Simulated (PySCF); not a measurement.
# SnGeH6 (SMILES [GeH3][SnH3]) at BLYP/def2-SVP (core potential)

What is the energy change on altering one bond length of SnGeH6 at BLYP/def2-SVP (core potential)? The job is set up through a Python script.

The calculation is run with PySCF 2.14.0.

1 further run of the same task is left out (set aside as unsound or not needed).

## (1) Starting point

The species is SnGeH6 (8 atoms), meant as a singlet with charge 0. SMILES: `[GeH3][SnH3]`. Geometry: relaxed at PBE0-D4/def2-TZVP.

Bond lengths: Ge1–Sn2 2.595 Å, Ge1–H3 1.538 Å, Ge1–H4 1.538 Å, Ge1–H5 1.538 Å, Sn2–H6 1.707 Å, Sn2–H7 1.707 Å, Sn2–H8 1.707 Å. Some angles: Ge1–Sn2–H6 110.4°, Ge1–Sn2–H7 110.5°, Ge1–Sn2–H8 110.4°, Sn2–Ge1–H3 110.4°, Sn2–Ge1–H4 110.4°, Sn2–Ge1–H5 110.4°, H6–Sn2–H7 108.5°, H6–Sn2–H8 108.5°, H7–Sn2–H8 108.5°, H3–Ge1–H4 108.5°.

## (2) A single-point energy at BLYP/def2-SVP (core potential)

File calc.py:

```python
# [GeH3][SnH3]
from pyscf import gto, dft

system = gto.M(
    atom='''
Ge    -1.425042     0.540084    -1.967772
Sn     1.420129    -0.548587     1.875175
H     -3.459711     2.470439    -1.208480
H     -2.746528    -1.849286    -2.961201
H      0.165351     1.675242    -4.118280
H     -0.354513    -1.762737     4.280608
H      3.649061    -2.729142     1.046530
H      2.925107     2.095895     2.948162
''',
    max_memory=1860,
    verbose=4,
    ecp={'Sn': 'def2-svp'},
    unit='bohr',
    spin=0,
    charge=0,
    basis='def2-svp',
)

mf = dft.RKS(system, xc='blyp')
mf.grids.level = 5
mf.conv_tol = 1e-10
mf.kernel()
if not mf.converged:
    mf = mf.newton().run(mf.mo_coeff, mf.mo_occ)

e_tot = mf.e_tot
print(f'total energy: {e_tot:.8f} hartree')
```

Started as:

```sh
$ OMP_NUM_THREADS=1 python calc.py
```

What it wrote:

```text
PySCF version 2.14.0

[INPUT] num. atoms = 8
[INPUT] num. electrons = 60
[INPUT] charge = 0
[INPUT] spin (= nelec alpha-beta = 2S) = 0
[INPUT] symmetry False subgroup None
[INPUT] Mole.unit = bohr
[INPUT] Symbol           X                Y                Z      unit          X                Y                Z       unit  Magmom
[INPUT]  1 Ge    -0.754099751004   0.285800144783  -1.041300098686 AA   -1.425042000000   0.540084000000  -1.967772000000 Bohr   0.0
[INPUT]  2 Sn     0.751499903367  -0.290299738607   0.992299876487 AA    1.420129000000  -0.548587000000   1.875175000000 Bohr   0.0
[INPUT]  3 H     -1.830800217569   1.307300019768  -0.639500075853 AA   -3.459711000000   2.470439000000  -1.208480000000 Bohr   0.0
[INPUT]  4 H     -1.453400026754  -0.978600007673  -1.567000086154 AA   -2.746528000000  -1.849286000000  -2.961201000000 Bohr   0.0
[INPUT]  5 H      0.087499981003   0.886499889176  -2.179299924188 AA    0.165351000000   1.675242000000  -4.118280000000 Bohr   0.0
[INPUT]  6 H     -0.187600200575  -0.932800249245   2.265200202482 AA   -0.354513000000  -1.762737000000   4.280608000000 Bohr   0.0
[INPUT]  7 H      1.930999922457  -1.444199751765   0.553799826544 AA    3.649061000000  -2.729142000000   1.046530000000 Bohr   0.0
[INPUT]  8 H      1.547899963903   1.109099870481   1.560100144500 AA    2.925107000000   2.095895000000   2.948162000000 Bohr   0.0

nuclear repulsion = 223.743538728527
number of shells = 40
number of NR pGTOs = 177
number of NR cGTOs = 88
basis = def2-svp
ecp = {'Sn': 'def2-svp'}

******** <class 'pyscf.dft.rks.RKS'> ********
method = RKS
initial guess = minao
damping factor = 0
level_shift factor = 0
DIIS = <class 'pyscf.scf.diis.CDIIS'>
diis_start_cycle = 1
diis_space = 8
diis_damp = 0
SCF conv_tol = 1e-10
SCF conv_tol_grad = None
SCF max_cycles = 50
direct_scf = True
direct_scf_tol = 1e-13
XC library pyscf.dft.libxc version 7.0.0
    S. Lehtola, C. Steigemann, M. J.T. Oliveira, and M. A.L. Marques.,  SoftwareX 7, 1–5 (2018)
XC functionals = blyp
    A. D. Becke.,  Phys. Rev. A 38, 3098 (1988)
    C. Lee, W. Yang, and R. G. Parr.,  Phys. Rev. B 37, 785 (1988)
    B. Miehlich, A. Savin, H. Stoll, and H. Preuss.,  Chem. Phys. Lett. 157, 200 (1989)
radial grids:
    Treutler-Ahlrichs [JCP 102, 346 (1995); DOI:10.1063/1.469408] (M4) radial grids

becke partition: Becke, JCP 88, 2547 (1988); DOI:10.1063/1.454033
pruning grids: <function nwchem_prune>
grids dens level: 5
symmetrized grids: False
atomic radii adjust function: <function treutler_atomic_radii_adjust>
small_rho_cutoff = 0
Set gradient conv threshold to 1e-05
Initial guess from minao.
tot grids = 232984
init E= -2271.26904399756
  HOMO = -0.592011770820886  LUMO = -0.528423223236236  gap/eV = 1.73033
cycle= 1 E= -2292.39442473974  delta_E= -21.1  |g|= 2.99  |ddm|= 7.91

WARN: HOMO 0.134050803428931 == LUMO 0.134076102699688

cycle= 2 E= -2249.17079664538  delta_E= 43.2  |g|= 10.9  |ddm|= 26.6
  HOMO = -0.180223350346665  LUMO = 0.00835053768661857  gap/eV = 5.13136
cycle= 3 E= -2294.50509031601  delta_E= -45.3  |g|= 0.473  |ddm|= 25.8
  HOMO = -0.268311315393516  LUMO = -0.0491418289797556  gap/eV = 5.96391
cycle= 4 E= -2294.53321362375  delta_E= -0.0281  |g|= 0.372  |ddm|= 1.27
  HOMO = -0.239829125667564  LUMO = -0.021027925643266  gap/eV = 5.95388
cycle= 5 E= -2294.58640373792  delta_E= -0.0532  |g|= 0.0787  |ddm|= 0.627
  HOMO = -0.246526979382574  LUMO = -0.0258050264523581  gap/eV = 6.00615
cycle= 6 E= -2294.58817511882  delta_E= -0.00177  |g|= 0.023  |ddm|= 0.13
  HOMO = -0.2450893654417  LUMO = -0.0246917248740912  gap/eV = 5.99733
cycle= 7 E= -2294.5882541332  delta_E= -7.9e-05  |g|= 0.00518  |ddm|= 0.0265
  HOMO = -0.24520358190975  LUMO = -0.0248347336446488  gap/eV = 5.99654
cycle= 8 E= -2294.58826566198  delta_E= -1.15e-05  |g|= 0.00051  |ddm|= 0.00994
  HOMO = -0.245243704620025  LUMO = -0.0248709218682224  gap/eV = 5.99665
cycle= 9 E= -2294.58826575657  delta_E= -9.46e-08  |g|= 0.000209  |ddm|= 0.00123
  HOMO = -0.245238431946268  LUMO = -0.0248653557091415  gap/eV = 5.99666
cycle= 10 E= -2294.58826577527  delta_E= -1.87e-08  |g|= 4.28e-05  |ddm|= 0.000404
  HOMO = -0.245237176784587  LUMO = -0.0248642764147673  gap/eV = 5.99665
cycle= 11 E= -2294.58826577621  delta_E= -9.43e-10  |g|= 4.74e-06  |ddm|= 7.8e-05
  HOMO = -0.245237109779186  LUMO = -0.0248642209537709  gap/eV = 5.99665
cycle= 12 E= -2294.58826577621  delta_E= 2.73e-12  |g|= 1.06e-06  |ddm|= 1.04e-05
  HOMO = -0.245237174302332  LUMO = -0.0248642873080701  gap/eV = 5.99665
Extra cycle  E= -2294.58826577621  delta_E= -3.64e-12  |g|= 8.62e-07  |ddm|= 4.31e-06
converged SCF energy = -2294.58826577621
total energy: -2294.58826578 hartree
```

It took 12 s on 1 thread of Intel Xeon 6975P-C (Granite Rapids), shared host; peak memory 0.46 GiB.

## (3) The distorted shape at the same level

File input.py:

```python
from pyscf import gto, dft

mol = gto.Mole()
mol.atom = [
    ('Ge', (-1.006600, 0.105576, -0.699873)),
    ('Sn', (0.499000, -0.470524, 1.333727)),
    ('H', (-2.083300, 1.127076, -0.298073)),
    ('H', (-1.705900, -1.158824, -1.225573)),
    ('H', (0.087500, 0.886500, -2.179300)),
    ('H', (-0.440100, -1.113024, 2.606627)),
    ('H', (1.678500, -1.624424, 0.895227)),
    ('H', (1.295400, 0.928876, 1.901527)),
]
mol.ecp = {'Sn': 'def2-svp'}
mol.verbose = 4
mol.max_memory = 1860
mol.basis = 'def2-svp'
mol.build()

mf = dft.RKS(mol, xc='blyp')
mf.conv_tol = 1e-10
mf.grids.level = 5
mf.kernel()
if not mf.converged:
    mf = mf.newton().run(mf.mo_coeff, mf.mo_occ)

e_tot = mf.e_tot
print(f'total energy: {e_tot:.8f} hartree')
```

Started as:

```sh
$ OMP_NUM_THREADS=1 python input.py
```

What it wrote:

```text
PySCF version 2.14.0

[INPUT] num. atoms = 8
[INPUT] num. electrons = 60
[INPUT] charge = 0
[INPUT] spin (= nelec alpha-beta = 2S) = 0
[INPUT] symmetry False subgroup None
[INPUT] Mole.unit = angstrom
[INPUT] Symbol           X                Y                Z      unit          X                Y                Z       unit  Magmom
[INPUT]  1 Ge    -1.006600000000   0.105576000000  -0.699873000000 AA   -1.902198316987   0.199509725327  -1.322568291978 Bohr   0.0
[INPUT]  2 Sn     0.499000000000  -0.470524000000   1.333727000000 AA    0.942973336158  -0.889161495035   2.520378754938 Bohr   0.0
[INPUT]  3 H     -2.083300000000   1.127076000000  -0.298073000000 AA   -3.936866435306   2.129864961570  -0.563276335127 Bohr   0.0
[INPUT]  4 H     -1.705900000000  -1.158824000000  -1.225573000000 AA   -3.223683795896  -2.189859986573  -2.315997315662 Bohr   0.0
[INPUT]  5 H      0.087500000000   0.886500000000  -2.179300000000 AA    0.165351035899   1.675242209427  -4.118280143265 Bohr   0.0
[INPUT]  6 H     -0.440100000000  -1.113024000000   2.606627000000 AA   -0.831668467421  -2.103310530068   4.925811138897 Bohr   0.0
[INPUT]  7 H      1.678500000000  -1.624424000000   0.895227000000 AA    3.171905300082  -3.069716470170   1.691733849316 Bohr   0.0
[INPUT]  8 H      1.295400000000   0.928876000000   1.901527000000 AA    2.447951221762   1.755321243681   3.593365248466 Bohr   0.0

nuclear repulsion = 220.81786105619
number of shells = 40
number of NR pGTOs = 177
number of NR cGTOs = 88
basis = def2-svp
ecp = {'Sn': 'def2-svp'}

******** <class 'pyscf.dft.rks.RKS'> ********
method = RKS
initial guess = minao
damping factor = 0
level_shift factor = 0
DIIS = <class 'pyscf.scf.diis.CDIIS'>
diis_start_cycle = 1
diis_space = 8
diis_damp = 0
SCF conv_tol = 1e-10
SCF conv_tol_grad = None
SCF max_cycles = 50
direct_scf = True
direct_scf_tol = 1e-13
XC library pyscf.dft.libxc version 7.0.0
    S. Lehtola, C. Steigemann, M. J.T. Oliveira, and M. A.L. Marques.,  SoftwareX 7, 1–5 (2018)
XC functionals = blyp
    A. D. Becke.,  Phys. Rev. A 38, 3098 (1988)
    C. Lee, W. Yang, and R. G. Parr.,  Phys. Rev. B 37, 785 (1988)
    B. Miehlich, A. Savin, H. Stoll, and H. Preuss.,  Chem. Phys. Lett. 157, 200 (1989)
radial grids:
    Treutler-Ahlrichs [JCP 102, 346 (1995); DOI:10.1063/1.469408] (M4) radial grids

becke partition: Becke, JCP 88, 2547 (1988); DOI:10.1063/1.454033
pruning grids: <function nwchem_prune>
grids dens level: 5
symmetrized grids: False
atomic radii adjust function: <function treutler_atomic_radii_adjust>
small_rho_cutoff = 0
Set gradient conv threshold to 1e-05
[... 1 set-up line as earlier in the session ...]
tot grids = 232984
init E= -2271.18527934766
  HOMO = -0.558622264691571  LUMO = -0.528407303053631  gap/eV = 0.82219
cycle= 1 E= -2291.49244861511  delta_E= -20.3  |g|= 3.25  |ddm|= 8.03
  HOMO = 0.0889489469393908  LUMO = 0.139561097999353  gap/eV = 1.37723
cycle= 2 E= -2228.21589599923  delta_E= 63.3  |g|= 8.71  |ddm|= 25.3
  HOMO = -0.177197016186508  LUMO = -0.145678859124968  gap/eV = 0.85765
cycle= 3 E= -2294.01490651692  delta_E= -65.8  |g|= 1.25  |ddm|= 24.7
  HOMO = -0.261966322059912  LUMO = -0.118851710026187  gap/eV = 3.89435
cycle= 4 E= -2294.12657293406  delta_E= -0.112  |g|= 0.874  |ddm|= 2.99
  HOMO = -0.224299209220678  LUMO = -0.0404252332646102  gap/eV = 5.00347
cycle= 5 E= -2294.51029132514  delta_E= -0.384  |g|= 0.427  |ddm|= 2.03
  HOMO = -0.241478546512195  LUMO = -0.0597981630967166  gap/eV = 4.94378
cycle= 6 E= -2294.55325378978  delta_E= -0.043  |g|= 0.145  |ddm|= 0.458
  HOMO = -0.245023374039223  LUMO = -0.0634933435284578  gap/eV = 4.93968
cycle= 7 E= -2294.55760797218  delta_E= -0.00435  |g|= 0.0172  |ddm|= 0.183
  HOMO = -0.245153722418172  LUMO = -0.0624996130152659  gap/eV = 4.97027
cycle= 8 E= -2294.5577201607  delta_E= -0.000112  |g|= 0.00609  |ddm|= 0.0482
  HOMO = -0.24530748341931  LUMO = -0.0629289999399158  gap/eV = 4.96277
cycle= 9 E= -2294.55773735982  delta_E= -1.72e-05  |g|= 0.00105  |ddm|= 0.0125
  HOMO = -0.245337288929055  LUMO = -0.0629841849275792  gap/eV = 4.96208
cycle= 10 E= -2294.55773776815  delta_E= -4.08e-07  |g|= 0.000492  |ddm|= 0.00245
  HOMO = -0.245310688731406  LUMO = -0.0629515772553719  gap/eV = 4.96224
cycle= 11 E= -2294.5577378964  delta_E= -1.28e-07  |g|= 7.5e-05  |ddm|= 0.000957
  HOMO = -0.245322156805921  LUMO = -0.0629656805067595  gap/eV = 4.96217
cycle= 12 E= -2294.55773789986  delta_E= -3.46e-09  |g|= 1.81e-05  |ddm|= 0.000185
  HOMO = -0.245320913429454  LUMO = -0.0629634318641136  gap/eV = 4.96220
cycle= 13 E= -2294.55773790007  delta_E= -2.14e-10  |g|= 2.45e-06  |ddm|= 4.05e-05
  HOMO = -0.245320935851063  LUMO = -0.0629634992895226  gap/eV = 4.96220
cycle= 14 E= -2294.55773790008  delta_E= -8.64e-12  |g|= 8.11e-07  |ddm|= 4.57e-06
  HOMO = -0.245320750482193  LUMO = -0.0629633814103585  gap/eV = 4.96220
Extra cycle  E= -2294.55773790008  delta_E= -2.27e-12  |g|= 9.09e-07  |ddm|= 2.55e-06
converged SCF energy = -2294.55773790008
total energy: -2294.55773790 hartree
```

Run time: 13 s. Hardware: 1 thread of Intel Xeon 6975P-C (Granite Rapids), shared host; peak memory 0.46 GiB.

## (4) Summary of results

Level: BLYP/def2-SVP (core potential).

| quantity | value |
| --- | --- |
| first shape: total energy | -2294.58827 Eh |
| first shape: dipole moment | 0.12 D |
| first shape: HOMO energy | -6.67 eV |
| first shape: LUMO energy | -0.68 eV |
| first shape: HOMO–LUMO gap | 6.00 eV |
| distorted shape: total energy | -2294.55774 Eh |
| distorted shape: dipole moment | 0.74 D |
| distorted shape: HOMO energy | -6.68 eV |
| distorted shape: LUMO energy | -1.71 eV |
| distorted shape: HOMO–LUMO gap | 4.96 eV |
| energy change with the Ge1–H5 bond stretched from 1.538 to 1.999 Å | 0.831 eV |

With the Ge1–H5 bond stretched from 1.538 to 1.999 Å the energy rises by 0.83 eV (19.2 kcal/mol). The first shape isn't relaxed at this level, so the change isn't measured from a minimum. Mulliken charges (first shape) run from -0.08 on H6 to +0.24 on Sn2; they depend strongly on the basis. Mulliken charges (distorted shape) run from -0.09 on H5 to +0.25 on Sn2.
